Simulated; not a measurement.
# CuF2: from the listed structure to its properties, part 4 of 4

Aim: for CuF2, relax cell and atoms and compute bands, density of states and charges.

DFT r2SCAN, scalar-relativistic, plane waves, PAW.

## Step 5: Electronic structure at the relaxed geometry

Contents of input.yaml:

```yaml
crystal:
  lattice:
    - [3.334812173, 0.0, 0.0431075281]
    - [0.0, 4.4935006696, 0.0]
    - [-2.7322549056, 0.0, 4.5410736023]
  atoms:
    - { symbol: Cu, position: [0.0, 0.0, 0.0], spin: 0.86 }
    - { symbol: Cu, position: [0.0, 0.5, 0.5], spin: 0.86 }
    - { symbol: F, position: [0.2562602344, 0.3034885902, 0.2902439524], spin: 0.12 }
    - { symbol: F, position: [0.7437397656, 0.8034885902, 0.2097560476], spin: 0.12 }
    - { symbol: F, position: [0.7437397656, 0.6965114098, 0.7097560476], spin: 0.12 }
    - { symbol: F, position: [0.2562602344, 0.1965114098, 0.7902439524], spin: 0.12 }
basis:
  ecutwfc: 500
kpoints:
  mp_grid: { grid: [10, 6, 6] }
  band_path:
    path:
      - [0.0, 0.0, 0.0]
      - [0.0, 0.5, 0.0]
      - [0.0, 0.5, 0.5]
      - [0.0, 0.0, 0.5]
      - [0.0, 0.0, 0.0]
      - [-0.5, 0.0, 0.5]
      - [-0.5, 0.5, 0.5]
      - [0.0, 0.5, 0.0]
      - [-0.5, 0.5, 0.0]
      - [-0.5, 0.0, 0.0]
      - [0.0, 0.0, 0.0]
    npoints: 14
hamiltonian:
  xc: r2scan
scf:
  occupations: { method: gaussian, width: 0.02 }
  n_extra_bands: 15
output:
  forces: true
  stress: true
  eigenvalues: true
  populations: true
  dos: { projected: true, de: 0.02, nscf_kmesh: { grid: [15, 9, 9] } }
  bader: true
  write_density: true
  write_potential: true
  elf: true
  volumetric_format: npy
magnetization:
  spin_polarized: true
checkpoint:
  read: start.run
  write: ck
  compress: false
  write_wavefunctions: false
  write_every: 100000
```

On the command line:

```console
$ dft run input.yaml --threads 1 --pin off --max-ram 2560MiB --backend cpu --events-out ev --progress --plain --runs-dir out
```

What it wrote:

```text
Warning: checkpoint.read: spin seed differs: saved 6fb5f0e13d0f…, current 7f273f9a4329…; the loaded state replaces the seed-built initial guess (but the starting_ns of a DFT+U solve that opens without the state's occupation matrices), so the run may converge into the producing seed's basin, or, where the symmetry group that follows from this deck's starting moments and starting_ns does not hold the saved magnetisation, lose that magnetisation at its first build. Where atoms have moved since the state was saved, this difference can also decide whether moments are moved with them. A self-consistent run of this deck without the state starts from its starting moments and, under a DFT+U term, its starting_ns
Warning: RAYON_NUM_THREADS=1 ignored (pool sized by the plan → 1); use --threads N
scf.n_extra_bands = 15 over 33 filled bands (N_el = 66.0): the run solves 48 bands
Engine: dft, aarch64-unknown-linux-gnu
Pseudopotentials: kind: paw
Pseudopotential: Cu, paw, valence charge 19, recommended cutoff 500 eV (meta_gga), Cu.paw
Pseudopotential: F, paw, valence charge 7, recommended cutoff 500 eV (meta_gga), F.paw
Functional definition: r2SCAN
  parameter k0 = 0.174
  parameter k1 = 0.065
  parameter a1 = 4.9479
  exchange = r2scan_x(k0 = k0, k1 = k1, a1 = a1)
  correlation = r2scan_c
Crystal: 6 atoms, lattice volume = 68.577 Å³
Basis set: ecut = 500 eV, 1729 PW (Γ), exchange–correlation on 100×144×160 points (64 copies of the dense FFT grid, shifted against one another)
Bands: 48, of which v1, the nominal top of the filled ones, is band 33 counted from 1 (32 counted from 0)
Symmetry: 4 space group operations
Space group: P21/c (ITA 14), of the structure as read, at distance tolerance 4.1e-5 Å
Magnetic group: BNS 14.75 (UNI 82), of the structure as read, at distance tolerance 4.1e-5 Å
k-points: 128 of 360
Non-local potential: Cu, projectors of the file, l = 0: 3, l = 1: 2, l = 2: 3, l = 3: 1
Non-local potential: F, projectors of the file, l = 0: 2, l = 1: 2, l = 2: 1
PAW form: soft (Blöchl's): semilocal exchange-correlation on the pseudo side does not see the compensation charge
PAW frozen core: Cu, regenerated for the run's functional (the file was generated under x = pbe(κ = 0.804, μ = 0.2195149727645171), c = pbe(β = 0.06672455060314922))
PAW frozen core: F, regenerated for the run's functional (the file was generated under x = pbe(κ = 0.804, μ = 0.2195149727645171), c = pbe(β = 0.06672455060314922))
PAW one-centre angular grid: Cu, 590 points (default); XC on 160 Gauss nodes
PAW one-centre angular grid: F, 302 points (default); XC on 160 Gauss nodes
Initial density: read from a saved state, or passed on in memory by an earlier SCF of this step, an earlier step, the calling program or the single point that the run made first
Stability of the state it starts from, as read at its close in the collinear treatment: not read, because the mixer in use, unlike msr1, does not test its closes by its own steps (another_mixer); its run was given moments
Starting moments: Σ|m| = 2.2 μB on 6 of 6 sites; this step starts from the density that it was given
Initial wavefunctions: pseudopotential atomic-orbital guess
Functional: x = r2scan, c = r2scan; τ floored in thin density (d = 2e-4 eV/Å³)
iter 1 solved again at ethr=1.05e-7 eV; its pass at ethr=3.10e-3 eV (dr2=6.93e-5 eV) is discarded
SCF iter   1: F=—  HF=-16500.846518 eV  |F-HF|=—  |Δ(HF+E_count)|=         —  Δρ=2.88e-7 (↑2.88e-7 ↓1.86e-7)  dr2=3.92e-11  dr2_τ=5.66e-12  dr2_m=1.32e-11  M=2.000 μB ∫|m|=2.140 μB  β_m=1.20  ethr=1.05e-7  ⟨swp⟩=3.8  Hψ=82604  notcnv=0
eigensolver tolerance schedule: the retry pair's looser diagonalisation over-reported the residual by 1764602.41 of it (diagonalisation noise at an unbounded share of the residual, at the tolerance the schedule requests for it); recorded, not acted on — ethr = c·dr2/N_el stays at c = 1.0e-1
preconditioner: auto → Resta (q_TF=auto, 2.711 Å⁻¹)  ε∞=3.4  [insulator: Δε(μ)=0.745 eV  Ē_g=20.469 eV  σ=0.020 eV  W_gap=1.00  n_scr=22 (ndim 8)  ℏωp=31.7 eV  f_vac=0.179  D(μ)=0.00/eV (n_scr^D=0)  ε∞_Penn≈3.4]
spin=Collinear: Resta preconditioning applied to the charge; magnetization (m = ρ↑ − ρ↓) channel mixes plain (no charge-response kernel on spin).
SCF iter   2: F=-16500.846518 eV  HF=-16500.846518 eV  |F-HF|=1.82e-11  |Δ(HF+E_count)|=   2.51e-7  Δρ=1.79e-7 (↑1.79e-7 ↓1.72e-7)  dr2=4.47e-12  dr2_τ=6.08e-12  dr2_m=1.62e-11  M=2.000 μB ∫|m|=2.140 μB  ethr=1.00e-12  ⟨swp⟩=9.1  Hψ=66718  notcnv=0
SCF 1 converged in 2 iterations: F = -16500.846518 eV  dr2 = 4.47e-12
this state was not tested for a lower state beside it, because the mixer in use, unlike msr1, does not test its closes by its own steps (another_mixer; see scf.mixing.algorithm and scf.lower_state_search)
NSCF: frozen V_eff on 141 k-points
NSCF: frozen V_eff on 340 k-points
SCF converged after 2 iterations
Magnetization: 2.0000 μB (34.0000 up, 32.0000 down)
Absolute magnetization: 2.1125 μB (∫|ρ↑−ρ↓|, with the PAW one-centre terms)
Spin contamination: 0.0028 ħ² per cell (⟨S²⟩ above its minimum at these occupations)
Per-site moments (μB) at R_I (Å): [(0.7844773515744012, 0.7859131612959607), (0.7844773515744012, 0.7859131612959607), (0.1070762693608803, 0.7859131612959608), (0.10707626936088042, 0.7859131612959607), (0.10707626936088037, 0.7859131612959607), (0.10707626936088048, 0.7859131612959607)]
Free energy (F): -16500.846518 eV
Harris-Foulkes:  -16500.846518 eV  (|F-HF|=1.82e-11)
Internal energy: -16500.846518 eV  (E = F + TS)
E sigma→0 (E₀):  -16500.846518 eV
Fermi energy:    6.278517 eV
--- Per-component energies (eV) ---
  E_band       = -1275.550326
  E_kinetic    = 1418.404187
  E_local      = -12630.117451  (includes V_loc(G=0)·N_el)
  E_nonlocal   = 1082.993558
  E_hartree    = 5376.980977
  E_xc         = -479.406862
  E_vxc        = -704.375333  (∫ρ·V_xc dr)
  E_paw        = -4162.911840  (= ΣΔE_a)
  E_vpaw       = -1246.418568  (= ΣTr[D̂ρ^β])
  E_aug_tail   = 0.004420  (compensation charges beyond the density's cutoff)
  E_vtau       = 49.996825  (kinetic-family band-sum trace: ∫τ·v_τ [+ j·A + Jᵃ·Aᵃ] dr)
  E_ewald      = -7106.065724
  E_core_change = -0.727782  (= ΣΔE_core)
  E_smearing   = -0.000000  (= −TS)
  E_closure    = -0.000000  (closes the sum)
  Σ components = -16500.846518   (vs F -16500.846518, Δ=0.00e0)
--- Forces (eV/Å), atoms counted from 1 ---
  atom   1  Cu     0.00000000     0.00000000     0.00000000
  atom   2  Cu     0.00000000     0.00000000     0.00000000
  atom   3  F     -0.00001702    -0.00067656    -0.00152309
  atom   4  F      0.00001702    -0.00067656     0.00152309
  atom   5  F      0.00001702     0.00067656     0.00152309
  atom   6  F     -0.00001702     0.00067656    -0.00152309
  max |Σ_I F_I| component: 4.34e-19 eV/Å
--- Stress (GPa, compression-positive) ---
       -0.009482       0.000000      -0.018118
        0.000000      -0.005624       0.000000
       -0.018060       0.000000      -0.030553
  P = ⅓ Tr σ = -0.0152 GPa (-0.152 kbar)
--- Band table (eV; the first three rows and the last of 256) ---
  k-point 0 ↑: bands = ["-110.8737", "-110.8736", "-67.2432", "-67.2431", "-67.1447", "-67.1442", "-65.6177", "-65.6177", "-18.8305", "-18.0879", "-18.0560", "-18.0098", "-1.6922", "-1.1514", "-0.0087", "0.4307", "0.4743", "0.4922", "0.7647", "1.4244", "2.2904", "2.6705", "2.6770", "2.8178", "2.8759", "3.1693", "3.4770", "3.5264", "3.8356", "3.9166", "4.3632", "5.0868", "5.0983", "5.4787", "9.6919", "15.1027", "15.3671", "16.1989", "19.3001", "20.1005", "20.5173", "20.8197", "21.3133", "23.2905", "24.2848", "25.4250", "28.5340", "28.5852"]
  k-point 1 ↑: bands = ["-110.8737", "-110.8736", "-67.2432", "-67.2431", "-67.1447", "-67.1442", "-65.6177", "-65.6177", "-18.7861", "-18.1538", "-18.0505", "-18.0001", "-1.5461", "-1.0824", "0.0921", "0.1580", "0.4800", "0.6208", "0.7466", "1.2902", "2.0786", "2.3118", "2.4814", "2.8485", "3.2855", "3.3699", "3.5767", "3.5843", "3.8681", "3.9082", "4.3182", "5.0472", "5.0518", "5.3715", "10.0675", "14.7290", "15.2542", "16.4363", "19.6559", "19.8527", "20.4071", "21.1314", "21.5262", "23.6140", "24.0830", "25.5443", "27.8884", "27.8942"]
  k-point 2 ↑: bands = ["-110.8737", "-110.8736", "-67.2431", "-67.2431", "-67.1446", "-67.1443", "-65.6177", "-65.6177", "-18.6623", "-18.3023", "-18.0359", "-18.0022", "-1.1519", "-0.8947", "-0.1435", "0.1192", "0.3957", "0.6047", "0.9028", "1.1720", "1.5554", "1.8022", "2.4693", "2.7853", "3.6381", "3.6450", "3.6914", "3.8449", "3.9478", "3.9995", "4.2190", "4.9341", "4.9656", "5.0665", "11.0289", "13.5748", "15.6604", "16.4729", "19.6061", "19.8851", "20.8611", "21.6754", "22.2109", "23.6316", "23.7340", "25.5675", "26.1778", "26.9863"]
  k-point 127 ↓: bands = ["-109.3763", "-109.3763", "-65.3071", "-65.3071", "-65.2934", "-65.2934", "-65.1209", "-65.1209", "-17.9774", "-17.9774", "-17.9062", "-17.9062", "-0.4607", "-0.4607", "0.2918", "0.2918", "0.7489", "0.7489", "1.3155", "1.3155", "1.9943", "1.9943", "2.6031", "2.6031", "3.8086", "3.8086", "4.4548", "4.4548", "4.7093", "4.7093", "5.2437", "5.2437", "7.5028", "7.5028", "15.4895", "15.4895", "15.9389", "15.9389", "19.6563", "19.6563", "19.8305", "19.8305", "21.8302", "21.8302", "22.6970", "22.6970", "27.4670", "27.4670"]
--- Löwdin populations: 6 sites ---
  site symbol       q [e]    m [muB]
     0     Cu     17.5911     0.7356
     1     Cu     17.5911     0.7356
     2      F      7.6355     0.1271
     3      F      7.6355     0.1271
     4      F      7.6355     0.1271
     5      F      7.6355     0.1271
  spilling = 0.004178 (of n_electrons = 66.000000)
--- Bader charges: 6 sites ---
  site symbol  charge [e]  shift [e]    m [muB]
     0     Cu      1.4283     0.0054     0.7895
     1     Cu      1.4283     0.0054     0.7895
     2      F     -0.7142     0.0027     0.1053
     3      F     -0.7142     0.0027     0.1053
     4      F     -0.7142     0.0027     0.1053
     5      F     -0.7142     0.0027     0.1053
  estimated error of the sums over rays = 2.1e-4 e
```

It took 4.7 min on 1 thread of Arm Neoverse V2, shared host; peak memory 1.4 GiB.

start.run is the saved state of the run that this one goes on from.

Per atom:

| atom | moment in the atom's sphere (μB) | Löwdin electrons | Bader charge (e) | Bader volume (Å³) |
| --- | --- | --- | --- | --- |
| Cu1 | 0.78 | 17.59 | +1.43 | 9.2 |
| Cu2 | 0.78 | 17.59 | +1.43 | 9.2 |
| F3 | 0.11 | 7.64 | -0.71 | 12.5 |
| F4 | 0.11 | 7.64 | -0.71 | 12.5 |
| F5 | 0.11 | 7.64 | -0.71 | 12.5 |
| F6 | 0.11 | 7.64 | -0.71 | 12.5 |

The Löwdin counts miss 0.28 of the 66 electrons, which the atomic orbitals do not span, so they are no charges.

From bands.tsv, the levels nearest the gap at the path's corners, in eV from the valence-band top:

| point | band 33 up | band 34 up | band 31 dn | band 32 dn | band 33 dn | band 34 dn | band 35 up | band 35 dn |
| --- | --- | --- | --- | --- | --- | --- | --- | --- |
| Γ | -0.81 | -0.43 | -0.44 | 0.00 | 0.90 | 2.17 | 3.78 | 3.95 |
| Z | -0.99 | -0.99 | -0.22 | -0.22 | 1.49 | 1.49 | 6.44 | 6.64 |
| D | -0.80 | -0.80 | -0.20 | -0.20 | 1.20 | 1.20 | 7.73 | 8.05 |
| B | -1.01 | -1.01 | -0.19 | -0.19 | 1.47 | 1.47 | 6.37 | 6.56 |
| Γ | -0.81 | -0.43 | -0.44 | 0.00 | 0.90 | 2.17 | 3.78 | 3.95 |
| A | -1.40 | -1.40 | -0.48 | -0.48 | 1.16 | 1.16 | 8.18 | 8.40 |
| E | -0.68 | -0.68 | -0.66 | -0.66 | 1.60 | 1.60 | 9.30 | 9.58 |
| Z | -0.99 | -0.99 | -0.22 | -0.22 | 1.49 | 1.49 | 6.44 | 6.64 |
| C2 | -1.26 | -1.26 | -0.50 | -0.50 | 1.40 | 1.40 | 8.90 | 9.11 |
| Y2 | -0.77 | -0.48 | -0.85 | -0.39 | 1.01 | 2.15 | 8.51 | 8.76 |
| Γ | -0.81 | -0.43 | -0.44 | 0.00 | 0.90 | 2.17 | 3.78 | 3.95 |

Highest filled and lowest empty level along the path:

```
distance (1/Å)  highest filled (eV)  lowest empty (eV)
          0.00                 0.00               0.90
          0.20                -0.02               0.94
          0.40                -0.08               1.09
          0.60                -0.17               1.34
          0.80                -0.21               1.48
          0.99                -0.20               1.37
          1.19                -0.20               1.25
          1.39                -0.20               1.20
          1.59                -0.20               1.24
          1.79                -0.19               1.35
          1.98                -0.19               1.45
          2.18                -0.16               1.32
          2.38                -0.09               1.07
          2.58                -0.03               0.93
          2.77                 0.00               0.90
          3.04                -0.12               0.84
          3.32                -0.35               0.84
          3.59                -0.47               1.01
          3.82                -0.49               1.18
          4.02                -0.56               1.34
          4.22                -0.63               1.52
          4.42                -0.66               1.60
          4.69                -0.59               1.56
          4.97                -0.41               1.50
          5.24                -0.24               1.49
          5.53                -0.25               1.49
          5.84                -0.40               1.48
          6.15                -0.48               1.44
          6.46                -0.50               1.40
          6.66                -0.39               1.17
          6.86                -0.37               1.04
          7.06                -0.39               1.01
          7.32                -0.38               0.97
          7.63                -0.31               0.80
          7.94                -0.19               0.82
          8.26                 0.00               0.90
```

States per cell in windows of 1 eV, from dos.tsv and pdos.tsv (zero at the valence-band top):

| from | to | total | Cu 3d | F 2p |
| --- | --- | --- | --- | --- |
| -7 | -6 | 3.85 | 0.73 | 2.87 |
| -6 | -5 | 6.67 | 1.25 | 5.27 |
| -5 | -4 | 6.93 | 1.11 | 5.70 |
| -4 | -3 | 5.58 | 0.68 | 4.86 |
| -3 | -2 | 5.17 | 4.28 | 0.82 |
| -2 | -1 | 9.68 | 7.64 | 1.89 |
| -1 | 0 | 3.26 | 2.38 | 0.79 |
| 0 | 1 | 0.24 | 0.19 | 0.04 |
| 1 | 2 | 1.66 | 1.23 | 0.37 |
| 2 | 3 | 0.11 | 0.08 | 0.03 |
| 3 | 4 | 0.00 | 0.00 | 0.00 |
| 4 | 5 | 0.15 | 0.00 | 0.01 |
| 5 | 6 | 0.33 | 0.01 | 0.03 |

Below -7 eV lie 25 or so more states.

Density in a lattice plane of the grid's cell (edges 4.49 and 5.30 Å, at 0.000 of the third edge), which holds Cu.

Ten even steps from '0' (0.00 e/Å³) to '9' (70.19 e/Å³):
```
53100000000000000013
10000000000000000000
00000000000000000000
00000000000000000000
00000000000000000000
00000000000000000000
00000000000000000000
00000000000000000000
00000000134310000000
00000000158510000000
00000000134310000000
00000000000000000000
00000000000000000000
00000000000000000000
00000000000000000000
00000000000000000000
00000000000000000000
10000000000000000000
53100000000000000013
96100000000000000016
```
Columns run along the first of these edges and rows up along the second, over one cell in 20 and 20 even steps from the bottom left corner. Atoms in the plane (fractional): Cu at (0.00, 0.00), Cu at (0.50, 0.50).

ELF in the same plane.

Ten even steps from '0' (0.01) to '9' (0.93):
```
86321000000022110136
42110000000245531113
11011210001467763111
01245541001467775200
02577752000257775200
14677752000124554200
14677631111101221000
02455310133211000000
00121101367632100000
00000012489842100000
00000012367631011210
00000001123310135542
10001221011111367764
10024554210002577764
00025777520002577752
00025777641001455421
11113677641000121101
43111355420000000112
86310112200000001236
98521000000000001258
```
Columns run along the first of these edges and rows up along the second, over one cell in 20 and 20 even steps from the bottom left corner. Atoms in the plane (fractional): Cu at (0.00, 0.00), Cu at (0.50, 0.50).

Both are smooth fields of the valence electrons: close to the nuclei they are not physical.

Spin density (up less down) in a lattice plane of the grid's cell (edges 4.49 and 5.30 Å, at 0.000 of the third edge), which holds Cu.

Values in e/Å³, 12 rows by 10 columns:
```
 0.75  0.35  0.01  0.00  0.00  0.00  0.00  0.00  0.02  0.38
 0.00  0.02  0.00  0.00  0.00  0.00  0.00  0.01  0.00  0.00
 0.00  0.00  0.01  0.00  0.00  0.00  0.00  0.01  0.00  0.00
 0.00  0.00  0.01 -0.01  0.00  0.00  0.01 -0.01  0.00  0.00
 0.00  0.00  0.00  0.01  0.37  0.73  0.33  0.00  0.00  0.00
 0.00  0.00  0.00  0.00  0.60  3.10  0.60  0.00  0.00  0.00
 0.00  0.00  0.00  0.00  0.33  0.73  0.37  0.01  0.00  0.00
 0.00  0.00  0.00 -0.01  0.01  0.00  0.00 -0.01  0.01  0.00
 0.00  0.00  0.00  0.01  0.00  0.00  0.00  0.00  0.01  0.00
 0.00  0.00  0.00  0.01  0.00  0.00  0.00  0.00  0.00  0.02
 0.75  0.38  0.02  0.00  0.00  0.00  0.00  0.00  0.01  0.35
 3.68  0.60  0.00  0.00  0.00  0.00  0.00  0.00  0.00  0.60
```
Columns run along the first of these edges and rows up along the second, over one cell in 10 and 12 even steps from the bottom left corner. Atoms in the plane (fractional): Cu at (0.00, 0.00), Cu at (0.50, 0.50).

Outside the cores ELF peaks at 0.84 beside F, off the lines to its neighbours, 0.6 Å from F; 0.83 in the shell around F, 0.6 Å from F.

## Step 6: Summary of results

The summary covers parts 1 to 4. Changes of volume or cell count from the first structure of part 1.

| quantity | value |
| --- | --- |
| relaxed cell | a = 3.335 Å, b = 4.494 Å, c = 5.300 Å, α = 90.00°, β = 120.29°, γ = 90.00° |
| space group (0.01 Å) | P2_1/c (No. 14) |
| volume | 11.43 Å³/atom |
| formation energy (elements from runs with the same settings, not shown) | -1.82 eV/atom |
| total moment | 2.00 μB/cell |
| gap | 0.75 eV |
| Bader charges | Cu +1.43, F -0.71 e |
| step 4, run with accuracy high, ecutwfc left out (against step 3) | 0.0 meV/atom |

**Reading.** Relaxation lowered the volume by 1.2 %. The shape changed too: the edges of the input's cell moved by +0.8, -1.7, -1.2 %. It has a gap of 0.75 eV; the smallest value lies off the path, on the mesh. Of the projected weight, the top eV of the valence band is Cu 3d (74 %), and the lowest eV of the conduction band Cu 3d (76 %). By Bader's charges (1.4 e at most) the bonding is polar. The two spin channels have gaps of 4.21 and 0.75 eV. The magnetic state reached may not be the lowest one.

The gaps are Kohn-Sham values of a semilocal functional, not quasiparticle or optical gaps. Such gaps usually fall short of the measured ones.
